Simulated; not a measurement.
**The first electron to leave Br³⁺**

Br³⁺ stands in [Ar] 3d10 4s2 4p2. From which sub-shell is an electron easiest to take? Each removal is a run of its own. The parent's configuration is the lowest that an earlier search found at this level.

Program: a radial shooting solver on a logarithmic mesh, Libxc functionals. Level of theory: non-relativistic Kohn-Sham, PBE, spin-polarised, spherical densities, point nucleus; open shells are filled with parallel spins first. These are calculated values, not measurements, unless marked.

1 further run of the same task is left out (set aside as unsound or not needed).

### 1 The atom as given

- element: bromine (Z = 35)
- charge: +3
- electrons: 32
- configuration: [Ar] 3d10 4s2 4p2

The outer shells:

Br³⁺
```
[Ar] core
3d [↑↓][↑↓][↑↓][↑↓][↑↓]
4s [↑↓]
4p [↑ ][↑ ][  ]
```

### 2 The parent, Br³⁺

From an earlier run at this level the parent has E = -2571.276719 hartree and these outer levels (eV):

| level | occupation | energy (eV) |
| --- | --- | --- |
| 3p up | 3 | -209.98 |
| 3p down | 3 | -209.72 |
| 3d up | 5 | -106.61 |
| 3d down | 5 | -106.28 |
| 4s up | 1 | -54.266 |
| 4s down | 1 | -51.756 |
| 4p up | 2 | -40.849 |
| 4p down | 0 | -38.324 |

### 3 Remove 4p: [Ar] 3d10 4s2 4p1

The run's settings:

```text
Z 35
configuration [Ar] 3d10 4s2 4p1
relativity non-relativistic
functional pbe,pbe
spin polarised
nucleus point
```

### 4 Remove 4s: [Ar] 3d10 4s1 4p2

The run's settings:

```text
Z 35
configuration [Ar] 3d10 4s1 4p2
relativity non-relativistic
functional pbe,pbe
spin polarised
nucleus point
```

### 5 Remove 3d: [Ar] 3d9 4s2 4p2

The run's settings:

```text
Z 35
configuration [Ar] 3d9 4s2 4p2
relativity non-relativistic
functional pbe,pbe
spin polarised
nucleus point
```

### 6 Remove 3p: [Ne] 3s2 3p5 3d10 4s2 4p2

The run's settings:

```text
Z 35
configuration [Ne] 3s2 3p5 3d10 4s2 4p2
relativity non-relativistic
functional pbe,pbe
spin polarised
nucleus point
```

Q: Predict the outcome of this session. Wanted: for each run, case; final configuration; Δ-SCF; −ε of the level emptied.

As calculated:

| case | final configuration | Δ-SCF (eV) | −ε of the level emptied (eV) |
| --- | --- | --- | --- |
| remove 4p | [Ar] 3d10 4s2 4p1 | 46.807 | 40.849 |
| remove 4s | [Ar] 3d10 4s1 4p2 | 58.018 | 51.756 |
| remove 3d | [Ar] 3d9 4s2 4p2 | 120.47 | 106.28 |
| remove 3p | [Ne] 3s2 3p5 3d10 4s2 4p2 | 224.06 | 209.72 |

**Reading.** Removal from 4p costs least (46.807 eV), ahead of 4s (58.018 eV). 4p is also the highest occupied level of the parent. NIST lists 47.78 eV (measured), between the same two configurations. Open shells are spherical and high-spin; term and fine-structure splittings are not resolved.

**Sources of the measured values.**

From NIST: ionisation energy of Br³⁺ 47.782 ± 0.012 eV.

Run times: 5 timed runs behind this needed 0.12 s of wall time each, on one thread (processor not recorded).
